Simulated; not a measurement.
**A two-dimensional sheet of SnO: a line through an energy map**

How does the energy of a two-dimensional sheet of SnO (4 atoms in the cell) vary with thickness: height of Sn4 above Sn1, all heights scaled alike, at lattice constant a of the sheet (both vectors scaled alike) = 4.126 Å?

Computed with an electronic-structure code (DFT PBE+D3(BJ), scalar-relativistic, plane waves, PAW, unless a step's input says otherwise).

18 further runs of the same task are left out: 18 set aside as unsound or not needed.

**1. The starting structure**

It takes space group P4/nmm (No. 129, tetragonal). The conventional cell has a = 4.126 Å, b = 4.126 Å, c = 30.633 Å, α = 90.00°, β = 90.00°, γ = 90.00°. Sn (site symmetry 4mm) has 4 O at 2.32 Å as nearest neighbours. O (site symmetry -4m2) is surrounded by 4 Sn at 2.32 Å.

As a file:

```xyz
4
Lattice="4.1260 0.0000 0.0000 0.0000 4.1260 0.0000 0.0000 0.0000 30.6334" Properties=species:S:1:pos:R:3 pbc="T T T"
Sn    2.0630    0.0000   14.2577
O     0.0000    0.0000   15.3167
O     2.0630    2.0630   15.3167
Sn    0.0000    2.0630   16.3757
```

This is the geometry of the first run shown, built on a cell relaxed beforehand with the same method.

**2. The scan**

Atoms count from 1 in the order of the input.

The lattice constant and the thickness of a sheet are varied, nothing relaxed.

First coordinate, lattice constant a of the sheet (both vectors scaled alike): 7 values from 3.515 to 4.126 Å. Second coordinate, thickness: height of Sn4 above Sn1, all heights scaled alike: 7 values from 2.118 to 2.610 Å.

Nothing else is relaxed. Points are written as (first, second).

**3. Point (4.126 Å, 2.118 Å)**

The sheet is isolated along c: the input cuts the Coulomb interaction between periodic copies.

Contents of input.yaml:

```yaml
crystal:
  lattice:
    - [4.126, 0.0, 0.0]
    - [0.0, 4.126, 0.0]
    - [0.0, 0.0, 30.6334027786]
  atoms:
    - { symbol: Sn, position: [0.5, 0.0, 0.4654298934] }
    - { symbol: O, position: [0.0, 0.0, 0.5] }
    - { symbol: O, position: [0.5, 0.5, 0.5] }
    - { symbol: Sn, position: [0.0, 0.5, 0.5345701066] }
  periodic: [true, true, false]
basis:
  ecutwfc: 420
kpoints:
  mp_grid: { grid: [6, 6, 1] }
hamiltonian:
  xc: pbe
  dispersion: d3bj
scf:
  occupations: { method: gaussian, width: 0.02 }
output:
  forces: true
  stress: true
  eigenvalues: true
```

Run with:

```sh
dft run input.yaml --threads 1 --pin off --max-ram 3072MiB --backend cpu --events-out ev --progress --plain --runs-dir out
```

Output:

```text
Warning: RAYON_NUM_THREADS=1 ignored (pool sized by the plan → 1); use --threads N
Engine: dft, x86_64-unknown-linux-gnu
Pseudopotentials: kind: paw
Pseudopotential: Sn, paw, valence charge 14, recommended cutoff 420 eV (normal), Sn.paw
Pseudopotential: O, paw, valence charge 6, recommended cutoff 420 eV (normal), O.paw
Functional definition: PBE
  parameter kappa = 0.804
  parameter beta = 0.06672455060314922
  exchange = pbe_x(kappa = kappa, mu = beta*pi^2/3)
  correlation = pbe_c(beta = beta)
Crystal: 4 atoms, lattice volume = 521.499 Å³
Basis set: ecut = 420 eV, 10167 PW (Γ), exchange–correlation on 60×60×432 points (8 copies of the dense FFT grid, shifted against one another)
Bands: 24, of which v1, the nominal top of the filled ones, is band 20 counted from 1 (19 counted from 0)
Symmetry: 16 space group operations
Space group: P4/nmm (ITA 129), of the structure as read, at distance tolerance 8.0e-5 Å
k-points: 10 of 36
Non-local potential: Sn, projectors of the file, l = 0: 2, l = 1: 2, l = 2: 2, l = 3: 2
Non-local potential: O, projectors of the file, l = 0: 2, l = 1: 2, l = 2: 1
PAW form: soft (Blöchl's): semilocal exchange-correlation on the pseudo side does not see the compensation charge
PAW one-centre angular grid: Sn, 590 points (default); XC on 64 Gauss nodes
PAW one-centre angular grid: O, 110 points (default); XC on 64 Gauss nodes
Initial density: superposition of atomic densities (neutral atoms: chi_scale 0, normalization atom), corrected by the library's trained network
Initial wavefunctions: pseudopotential atomic-orbital guess
Functional: x = pbe(κ = 0.804, μ = 0.2195149727645171), c = pbe(β = 0.06672455060314922)
SCF iter   1: F=—  HF=-13183.468491 eV  |F-HF|=—  |Δ(HF+E_count)|=         —  Δρ=2.08e-3  dr2=6.42e-2  ethr=1.77e-3  ⟨swp⟩=9.5  Hψ=1300  notcnv=0
preconditioner: auto → Resta (q_TF=auto, 1.778 Å⁻¹)  ε∞=1.4  [insulator: Δε(μ)=2.048 eV  Ē_g=17.089 eV  σ=0.020 eV  W_gap=1.00  n_scr=52 (ndim 8)  ℏωp=10.3 eV  f_vac=0.800  D(μ)=0.00/eV (n_scr^D=0)  ε∞_Penn≈1.4  vacuum switching on, ρ_ref=2.1e-2 e/Å³]
SCF iter   2: F=—  HF=-13183.467839 eV  |F-HF|=—  |Δ(HF+E_count)|=   6.52e-4  Δρ=2.98e-3  dr2=5.37e-2  ethr=1.60e-4  ⟨swp⟩=4.7  Hψ=686  notcnv=0
SCF iter   3: F=—  HF=-13183.457699 eV  |F-HF|=—  |Δ(HF+E_count)|=   1.01e-2  Δρ=4.00e-4  dr2=1.10e-3  ethr=1.34e-4  ⟨swp⟩=3.2  Hψ=407  notcnv=0
SCF iter   4: F=—  HF=-13183.459452 eV  |F-HF|=—  |Δ(HF+E_count)|=   1.75e-3  Δρ=1.56e-4  dr2=1.90e-4  ethr=2.76e-6  ⟨swp⟩=3.1  Hψ=562  notcnv=0
SCF iter   5: F=—  HF=-13183.460293 eV  |F-HF|=—  |Δ(HF+E_count)|=   8.41e-4  Δρ=4.80e-5  dr2=1.32e-5  ethr=4.75e-7  ⟨swp⟩=4.8  Hψ=586  notcnv=0
SCF iter   6: F=—  HF=-13183.460352 eV  |F-HF|=—  |Δ(HF+E_count)|=   5.85e-5  Δρ=1.28e-5  dr2=1.46e-6  ethr=3.29e-8  ⟨swp⟩=3.2  Hψ=441  notcnv=0
SCF iter   7: F=-13183.460353 eV  HF=-13183.460353 eV  |F-HF|=4.18e-9  |Δ(HF+E_count)|=   1.67e-6  Δρ=2.19e-6  dr2=5.44e-8  ethr=2.50e-10  ⟨swp⟩=9.7  Hψ=1667  notcnv=0
SCF 1 converged in 7 iterations: F = -13183.460353 eV  dr2 = 5.44e-8
SCF converged after 7 iterations
Free energy (F): -13183.460353 eV
Harris-Foulkes:  -13183.460353 eV  (|F-HF|=4.18e-9)
Internal energy: -13183.460353 eV  (E = F + TS)
E sigma→0 (E₀):  -13183.460353 eV
Fermi energy:    -3.940705 eV
--- Per-component energies (eV) ---
  E_band       = -728.949519
  E_kinetic    = 716.852019
  E_local      = -58085.630752  (includes V_loc(G=0)·N_el)
  E_nonlocal   = 30.853222
  E_hartree    = 28881.225164
  E_xc         = -911.624263
  E_vxc        = -378.212486  (∫ρ·V_xc dr)
  E_paw        = -8584.596260  (= ΣΔE_a)
  E_vpaw       = -775.300724  (= ΣTr[D̂ρ^β])
  E_aug_tail   = 0.004780  (compensation charges beyond the density's cutoff)
  E_ewald      = 24769.930634
  E_disp       = -0.474897  (pairwise vdW)
  E_smearing   = -0.000000  (= −TS)
  E_closure    = -0.000000  (closes the sum)
  Σ components = -13183.460353   (vs F -13183.460353, Δ=0.00e0)
--- Forces (eV/Å), atoms counted from 1 ---
  atom   1  Sn     0.00000000     0.00000000    -0.14362659
  atom   2  O      0.00000000     0.00000000     0.00000000
  atom   3  O      0.00000000     0.00000000     0.00000000
  atom   4  Sn     0.00000000     0.00000000     0.14362659
  max |Σ_I F_I| component: 0.00e0 eV/Å
--- 2D stress c σ (N/m, compression-positive) ---
       -3.703819       0.000000       0.000000
        0.000000      -3.703819       0.000000
        0.000000       0.000000       0.000000
  P = ½ c Tr σ = -3.7038 N/m
--- Band table (eV; the first three rows and the last of 10) ---
  k-point 0: bands = ["-25.7029", "-25.4414", "-25.4414", "-25.4200", "-25.4189", "-25.4114", "-25.4113", "-25.3809", "-25.3809", "-25.3758", "-23.0094", "-21.2754", "-11.1210", "-9.5521", "-9.5521", "-8.8842", "-7.0869", "-7.0869", "-6.9056", "-5.0140", "-2.9084", "-2.6927", "-0.1282", "-0.0936"]
  k-point 1: bands = ["-25.6886", "-25.4453", "-25.4424", "-25.4346", "-25.4248", "-25.4153", "-25.4038", "-25.3801", "-25.3775", "-25.3751", "-22.8832", "-21.3777", "-11.1999", "-9.4342", "-9.4148", "-9.4070", "-7.2771", "-7.1205", "-6.7023", "-4.9732", "-2.4115", "-2.2236", "-0.6713", "0.0835"]
  k-point 2: bands = ["-25.6502", "-25.5178", "-25.4438", "-25.4352", "-25.4174", "-25.4029", "-25.3943", "-25.3828", "-25.3734", "-25.3732", "-22.5458", "-21.6719", "-11.2625", "-10.3231", "-9.0074", "-8.9986", "-7.7747", "-7.5790", "-6.1367", "-5.0580", "-1.5961", "-1.4253", "-1.0098", "-0.5597"]
  k-point 9: bands = ["-25.6090", "-25.6090", "-25.4159", "-25.4159", "-25.3968", "-25.3968", "-25.3826", "-25.3826", "-25.3695", "-25.3695", "-21.9839", "-21.9839", "-12.2912", "-12.2912", "-8.2777", "-8.2777", "-6.4371", "-6.4371", "-5.8091", "-5.8091", "-2.0490", "-2.0490", "0.1568", "0.1568"]
```

Run time: 9.2 s. Hardware: 1 thread of AMD EPYC 7R43 (Zen 3), shared host; peak memory 0.64 GiB.

This gives gap on the mesh 2.06 eV; ionisation potential 4.97 eV; electron affinity 2.91 eV.

**4. Grid point (4.126 Å, 2.200 Å)**

input.yaml, as its differences from that of step 3:

```diff
@@ -6,6 +6,6 @@
   atoms:
-    - { symbol: Sn, position: [0.5, 0.0, 0.4654298934] }
+    - { symbol: Sn, position: [0.5, 0.0, 0.4640914851] }
     - { symbol: O, position: [0.0, 0.0, 0.5] }
     - { symbol: O, position: [0.5, 0.5, 0.5] }
-    - { symbol: Sn, position: [0.0, 0.5, 0.5345701066] }
+    - { symbol: Sn, position: [0.0, 0.5, 0.5359085149] }
   periodic: [true, true, false]
```

Run with:

```sh
dft run input.yaml --threads 1 --pin off --max-ram 3072MiB --backend cpu --events-out ev --progress --plain --runs-dir out
```

Output:

```text
Warning: RAYON_NUM_THREADS=1 ignored (pool sized by the plan → 1); use --threads N
[... 9 set-up lines as earlier in the session ...]
Crystal: 4 atoms, lattice volume = 521.499 Å³
Basis set: ecut = 420 eV, 10167 PW (Γ), exchange–correlation on 60×60×432 points (8 copies of the dense FFT grid, shifted against one another)
Bands: 24, of which v1, the nominal top of the filled ones, is band 20 counted from 1 (19 counted from 0)
[... 2 set-up lines as earlier in the session ...]
k-points: 10 of 36
[... 8 set-up lines as earlier in the session ...]
SCF iter   1: F=—  HF=-13183.463087 eV  |F-HF|=—  |Δ(HF+E_count)|=         —  Δρ=2.27e-3  dr2=7.82e-2  ethr=1.77e-3  ⟨swp⟩=9.9  Hψ=1296  notcnv=0
preconditioner: auto → Resta (q_TF=auto, 1.778 Å⁻¹)  ε∞=1.4  [insulator: Δε(μ)=2.183 eV  Ē_g=16.987 eV  σ=0.020 eV  W_gap=1.00  n_scr=52 (ndim 8)  ℏωp=10.3 eV  f_vac=0.799  D(μ)=0.00/eV (n_scr^D=0)  ε∞_Penn≈1.4  vacuum switching on, ρ_ref=2.1e-2 e/Å³]
SCF iter   2: F=—  HF=-13183.462382 eV  |F-HF|=—  |Δ(HF+E_count)|=   7.05e-4  Δρ=3.40e-3  dr2=6.95e-2  ethr=1.96e-4  ⟨swp⟩=4.9  Hψ=713  notcnv=0
SCF iter   3: F=—  HF=-13183.449094 eV  |F-HF|=—  |Δ(HF+E_count)|=   1.33e-2  Δρ=3.95e-4  dr2=1.28e-3  ethr=1.74e-4  ⟨swp⟩=3.0  Hψ=384  notcnv=0
SCF iter   4: F=—  HF=-13183.450959 eV  |F-HF|=—  |Δ(HF+E_count)|=   1.86e-3  Δρ=1.69e-4  dr2=2.25e-4  ethr=3.19e-6  ⟨swp⟩=3.2  Hψ=541  notcnv=0
SCF iter   5: F=—  HF=-13183.451709 eV  |F-HF|=—  |Δ(HF+E_count)|=   7.50e-4  Δρ=5.60e-5  dr2=1.80e-5  ethr=5.64e-7  ⟨swp⟩=4.7  Hψ=590  notcnv=0
SCF iter   6: F=—  HF=-13183.451783 eV  |F-HF|=—  |Δ(HF+E_count)|=   7.41e-5  Δρ=1.63e-5  dr2=2.26e-6  ethr=4.50e-8  ⟨swp⟩=2.9  Hψ=400  notcnv=0
SCF iter   7: F=-13183.451785 eV  HF=-13183.451785 eV  |F-HF|=4.28e-8  |Δ(HF+E_count)|=   1.42e-6  Δρ=2.59e-6  dr2=5.79e-8  ethr=2.50e-10  ⟨swp⟩=10.6  Hψ=1651  notcnv=0
SCF 1 converged in 7 iterations: F = -13183.451785 eV  dr2 = 5.79e-8
SCF converged after 7 iterations
Free energy (F): -13183.451785 eV
Harris-Foulkes:  -13183.451785 eV  (|F-HF|=4.28e-8)
Internal energy: -13183.451785 eV  (E = F + TS)
E sigma→0 (E₀):  -13183.451785 eV
Fermi energy:    -3.867622 eV
--- Per-component energies (eV) ---
  E_band       = -725.199987
  E_kinetic    = 715.408720
  E_local      = -57825.376198  (includes V_loc(G=0)·N_el)
  E_nonlocal   = 30.736361
  E_hartree    = 28753.334401
  E_xc         = -911.148128
  E_vxc        = -377.570244  (∫ρ·V_xc dr)
  E_paw        = -8584.418019  (= ΣΔE_a)
  E_vpaw       = -775.105186  (= ΣTr[D̂ρ^β])
  E_aug_tail   = 0.004774  (compensation charges beyond the density's cutoff)
  E_ewald      = 24638.478882
  E_disp       = -0.472578  (pairwise vdW)
  E_smearing   = -0.000000  (= −TS)
  E_closure    = 0.000000  (closes the sum)
  Σ components = -13183.451785   (vs F -13183.451785, Δ=0.00e0)
--- Forces (eV/Å), atoms counted from 1 ---
  atom   1  Sn    -0.00000000     0.00000000     0.35219802
  atom   2  O      0.00000000     0.00000000    -0.00000000
  atom   3  O      0.00000000     0.00000000     0.00000000
  atom   4  Sn    -0.00000000     0.00000000    -0.35219802
  max |Σ_I F_I| component: 5.55e-17 eV/Å
--- 2D stress c σ (N/m, compression-positive) ---
       -4.490429       0.000000       0.000000
        0.000000      -4.490429       0.000000
        0.000000       0.000000       0.000000
  P = ½ c Tr σ = -4.4904 N/m
--- Band table (eV; the first three rows and the last of 10) ---
  k-point 0: bands = ["-25.6215", "-25.3971", "-25.3971", "-25.3813", "-25.3777", "-25.3774", "-25.3640", "-25.3464", "-25.3432", "-25.3432", "-22.7931", "-21.1376", "-11.0882", "-9.2919", "-9.2919", "-8.9135", "-6.8500", "-6.8500", "-6.7724", "-4.9858", "-2.7697", "-2.6434", "-0.1200", "-0.0845"]
  k-point 1: bands = ["-25.6095", "-25.3982", "-25.3963", "-25.3916", "-25.3857", "-25.3732", "-25.3677", "-25.3454", "-25.3435", "-25.3413", "-22.6713", "-21.2334", "-11.1322", "-9.3552", "-9.2050", "-9.1485", "-7.0391", "-6.9940", "-6.5674", "-4.9658", "-2.2755", "-2.1600", "-0.7113", "0.0949"]
  k-point 2: bands = ["-25.5767", "-25.4601", "-25.4000", "-25.3940", "-25.3780", "-25.3615", "-25.3599", "-25.3449", "-25.3428", "-25.3393", "-22.3457", "-21.5105", "-11.1406", "-10.1925", "-8.8284", "-8.7448", "-7.5330", "-7.4423", "-6.1088", "-5.0704", "-1.5895", "-1.3793", "-1.0018", "-0.5700"]
  k-point 9: bands = ["-25.5462", "-25.5462", "-25.3810", "-25.3810", "-25.3593", "-25.3593", "-25.3436", "-25.3436", "-25.3338", "-25.3338", "-21.7974", "-21.7974", "-12.0592", "-12.0592", "-8.1490", "-8.1490", "-6.2278", "-6.2278", "-5.8492", "-5.8492", "-2.0816", "-2.0816", "0.0646", "0.0646"]
```

Wall time 9 s (1 thread of AMD EPYC 7R43 (Zen 3), shared host); peak memory 0.65 GiB.

This gives gap on the mesh 2.20 eV; ionisation potential 4.97 eV; electron affinity 2.77 eV.

**5. Grid point (4.126 Å, 2.282 Å)**

input.yaml, as its differences from that of step 4:

```diff
@@ -6,6 +6,6 @@
   atoms:
-    - { symbol: Sn, position: [0.5, 0.0, 0.4640914851] }
+    - { symbol: Sn, position: [0.5, 0.0, 0.4627530768] }
     - { symbol: O, position: [0.0, 0.0, 0.5] }
     - { symbol: O, position: [0.5, 0.5, 0.5] }
-    - { symbol: Sn, position: [0.0, 0.5, 0.5359085149] }
+    - { symbol: Sn, position: [0.0, 0.5, 0.5372469232] }
   periodic: [true, true, false]
```

Run with:

```sh
dft run input.yaml --threads 1 --pin off --max-ram 3072MiB --backend cpu --events-out ev --progress --plain --runs-dir out
```

Output:

```text
Warning: RAYON_NUM_THREADS=1 ignored (pool sized by the plan → 1); use --threads N
[... 9 set-up lines as earlier in the session ...]
Crystal: 4 atoms, lattice volume = 521.499 Å³
Basis set: ecut = 420 eV, 10167 PW (Γ), exchange–correlation on 60×60×432 points (8 copies of the dense FFT grid, shifted against one another)
Bands: 24, of which v1, the nominal top of the filled ones, is band 20 counted from 1 (19 counted from 0)
[... 2 set-up lines as earlier in the session ...]
k-points: 10 of 36
[... 8 set-up lines as earlier in the session ...]
SCF iter   1: F=—  HF=-13183.417261 eV  |F-HF|=—  |Δ(HF+E_count)|=         —  Δρ=2.46e-3  dr2=9.29e-2  ethr=1.77e-3  ⟨swp⟩=9.2  Hψ=1276  notcnv=0
preconditioner: auto → Resta (q_TF=auto, 1.778 Å⁻¹)  ε∞=1.4  [insulator: Δε(μ)=2.329 eV  Ē_g=16.880 eV  σ=0.020 eV  W_gap=1.00  n_scr=52 (ndim 8)  ℏωp=10.3 eV  f_vac=0.797  D(μ)=0.00/eV (n_scr^D=0)  ε∞_Penn≈1.4  vacuum switching on, ρ_ref=2.1e-2 e/Å³]
SCF iter   2: F=—  HF=-13183.416945 eV  |F-HF|=—  |Δ(HF+E_count)|=   3.16e-4  Δρ=3.80e-3  dr2=8.75e-2  ethr=2.32e-4  ⟨swp⟩=4.8  Hψ=703  notcnv=0
SCF iter   3: F=—  HF=-13183.400621 eV  |F-HF|=—  |Δ(HF+E_count)|=   1.63e-2  Δρ=4.04e-4  dr2=1.58e-3  ethr=2.19e-4  ⟨swp⟩=3.0  Hψ=362  notcnv=0
SCF iter   4: F=—  HF=-13183.402189 eV  |F-HF|=—  |Δ(HF+E_count)|=   1.57e-3  Δρ=1.52e-4  dr2=1.81e-4  ethr=3.96e-6  ⟨swp⟩=3.8  Hψ=560  notcnv=0
SCF iter   5: F=—  HF=-13183.402944 eV  |F-HF|=—  |Δ(HF+E_count)|=   7.55e-4  Δρ=4.47e-5  dr2=1.23e-5  ethr=4.52e-7  ⟨swp⟩=3.6  Hψ=429  notcnv=0
SCF iter   6: F=—  HF=-13183.402994 eV  |F-HF|=—  |Δ(HF+E_count)|=   5.00e-5  Δρ=1.24e-5  dr2=1.04e-6  ethr=3.07e-8  ⟨swp⟩=3.4  Hψ=548  notcnv=0
SCF iter   7: F=—  HF=-13183.402995 eV  |F-HF|=—  |Δ(HF+E_count)|=   7.77e-7  Δρ=4.89e-6  dr2=1.78e-7  ethr=2.59e-9  ⟨swp⟩=2.3  Hψ=464  notcnv=0
SCF iter   8: F=-13183.402995 eV  HF=-13183.402995 eV  |F-HF|=9.75e-9  |Δ(HF+E_count)|=   3.93e-8  Δρ=1.23e-6  dr2=1.31e-8  ethr=2.50e-10  ⟨swp⟩=11.6  Hψ=1260  notcnv=0
SCF 1 converged in 8 iterations: F = -13183.402995 eV  dr2 = 1.31e-8
SCF converged after 8 iterations
Free energy (F): -13183.402995 eV
Harris-Foulkes:  -13183.402995 eV  (|F-HF|=9.75e-9)
Internal energy: -13183.402995 eV  (E = F + TS)
E sigma→0 (E₀):  -13183.402995 eV
Fermi energy:    -3.789712 eV
--- Per-component energies (eV) ---
  E_band       = -721.316878
  E_kinetic    = 713.995962
  E_local      = -57560.949345  (includes V_loc(G=0)·N_el)
  E_nonlocal   = 30.628015
  E_hartree    = 28623.411241
  E_xc         = -910.677830
  E_vxc        = -376.934639  (∫ρ·V_xc dr)
  E_paw        = -8584.233333  (= ΣΔE_a)
  E_vpaw       = -774.897910  (= ΣTr[D̂ρ^β])
  E_aug_tail   = 0.004768  (compensation charges beyond the density's cutoff)
  E_ewald      = 24504.888369
  E_disp       = -0.470843  (pairwise vdW)
  E_smearing   = -0.000000  (= −TS)
  E_closure    = 0.000000  (closes the sum)
  Σ components = -13183.402995   (vs F -13183.402995, Δ=0.00e0)
--- Forces (eV/Å), atoms counted from 1 ---
  atom   1  Sn     0.00000000     0.00000000     0.83236176
  atom   2  O      0.00000000     0.00000000    -0.00000000
  atom   3  O      0.00000000     0.00000000    -0.00000000
  atom   4  Sn     0.00000000     0.00000000    -0.83236176
  max |Σ_I F_I| component: 1.11e-16 eV/Å
--- 2D stress c σ (N/m, compression-positive) ---
       -5.116154       0.000000       0.000000
        0.000000      -5.116154       0.000000
        0.000000       0.000000       0.000000
  P = ½ c Tr σ = -5.1162 N/m
--- Band table (eV; the first three rows and the last of 10) ---
  k-point 0: bands = ["-25.5458", "-25.3518", "-25.3518", "-25.3438", "-25.3434", "-25.3335", "-25.3181", "-25.3157", "-25.3042", "-25.3042", "-22.5680", "-20.9870", "-11.0483", "-9.0259", "-9.0259", "-8.9429", "-6.6328", "-6.6080", "-6.6080", "-4.9658", "-2.6198", "-2.5899", "-0.1195", "-0.0848"]
  k-point 1: bands = ["-25.5354", "-25.3533", "-25.3512", "-25.3477", "-25.3471", "-25.3297", "-25.3288", "-25.3142", "-25.3050", "-25.3035", "-22.4507", "-21.0771", "-11.0632", "-9.3063", "-8.9646", "-8.8842", "-6.8604", "-6.7958", "-6.4161", "-4.9599", "-2.1373", "-2.0952", "-0.7480", "0.1008"]
  k-point 2: bands = ["-25.5071", "-25.4047", "-25.3561", "-25.3532", "-25.3377", "-25.3244", "-25.3189", "-25.3104", "-25.3055", "-25.3035", "-22.1373", "-21.3389", "-11.0206", "-10.0672", "-8.6359", "-8.4852", "-7.2982", "-7.2856", "-6.0666", "-5.0772", "-1.5973", "-1.3564", "-0.9787", "-0.5607"]
  k-point 9: bands = ["-25.4836", "-25.4836", "-25.3454", "-25.3454", "-25.3220", "-25.3220", "-25.3034", "-25.3034", "-25.2967", "-25.2967", "-21.6047", "-21.6047", "-11.8236", "-11.8236", "-8.0124", "-8.0124", "-6.0110", "-6.0110", "-5.8801", "-5.8801", "-2.1165", "-2.1165", "-0.0243", "-0.0243"]
```

Run time: 8.6 s. Hardware: 1 thread of AMD EPYC 7R43 (Zen 3), shared host; peak memory 0.65 GiB.

This gives gap on the mesh 2.34 eV; ionisation potential 4.96 eV; electron affinity 2.62 eV.

**6. Changed: ecutwfc 500 eV**

input.yaml, as its differences from that of step 5:

```diff
@@ -12,3 +12,3 @@
 basis:
-  ecutwfc: 420
+  ecutwfc: "500 eV"
 kpoints:
@@ -22,3 +22,3 @@
   forces: true
+  eigenvalues: true
   stress: true
-  eigenvalues: true
```

Run with:

```sh
dft run input.yaml --threads 1 --pin off --max-ram 3072MiB --backend cpu --events-out ev --progress --plain --runs-dir out
```

Output (excerpt; [...] marks lines left out):

```text
Warning: RAYON_NUM_THREADS=1 ignored (pool sized by the plan → 1); use --threads N
[...]
[... 4 set-up lines as earlier in the session ...]
[...]
Crystal: 4 atoms, lattice volume = 521.499 Å³
Basis set: ecut = 500 eV, 13311 PW (Γ), exchange–correlation on 64×64×450 points (8 copies of the dense FFT grid, shifted against one another)
Bands: 24, of which v1, the nominal top of the filled ones, is band 20 counted from 1 (19 counted from 0)
[... 2 set-up lines as earlier in the session ...]
k-points: 10 of 36
[...]
SCF iter   1: F=—  HF=-13183.430327 eV  |F-HF|=—  |Δ(HF+E_count)|=         —  Δρ=2.40e-3  dr2=9.20e-2  ethr=1.77e-3  ⟨swp⟩=9.5  Hψ=1280  notcnv=0
[...]
SCF iter   8: F=-13183.416448 eV  HF=-13183.416448 eV  |F-HF|=2.28e-9  |Δ(HF+E_count)|=   4.02e-8  Δρ=8.42e-7  dr2=7.68e-9  ethr=2.50e-10  ⟨swp⟩=12.3  Hψ=1349  notcnv=0
[...]
SCF converged after 8 iterations
Free energy (F): -13183.416448 eV
[...]
E sigma→0 (E₀):  -13183.416448 eV
Fermi energy:    -3.789727 eV
[...]
--- Forces (eV/Å), atoms counted from 1 ---
  atom   1  Sn     0.00000000     0.00000000     0.83682062
  atom   2  O     -0.00000000     0.00000000    -0.00000000
  atom   3  O     -0.00000000     0.00000000     0.00000000
  atom   4  Sn     0.00000000     0.00000000    -0.83682062
[...]
--- 2D stress c σ (N/m, compression-positive) ---
       -5.128775       0.000000       0.000000
        0.000000      -5.128775       0.000000
        0.000000       0.000000       0.000000
  P = ½ c Tr σ = -5.1288 N/m
--- Band table (eV; the first three rows and the last of 10) ---
[... band rows left out ...]
[...]
```

Run time: 12 s. Hardware: 1 thread of AMD EPYC 7R43 (Zen 3), shared host; peak memory 0.73 GiB.

```tsv
run	ending	energy change	gap (eV)	force (eV/Å)	cycles	time
step 5	converged	0	2.34	0.83	8	8.6 s
variant	converged	-3.4 meV/atom	2.34	0.84	8	12 s
```

Changing the cutoff moves the energy by -3.4 meV/atom. More plane waves (500 against 420 eV) lower the energy, so the reference carries about that much basis error.

[end of part 1 of 2]
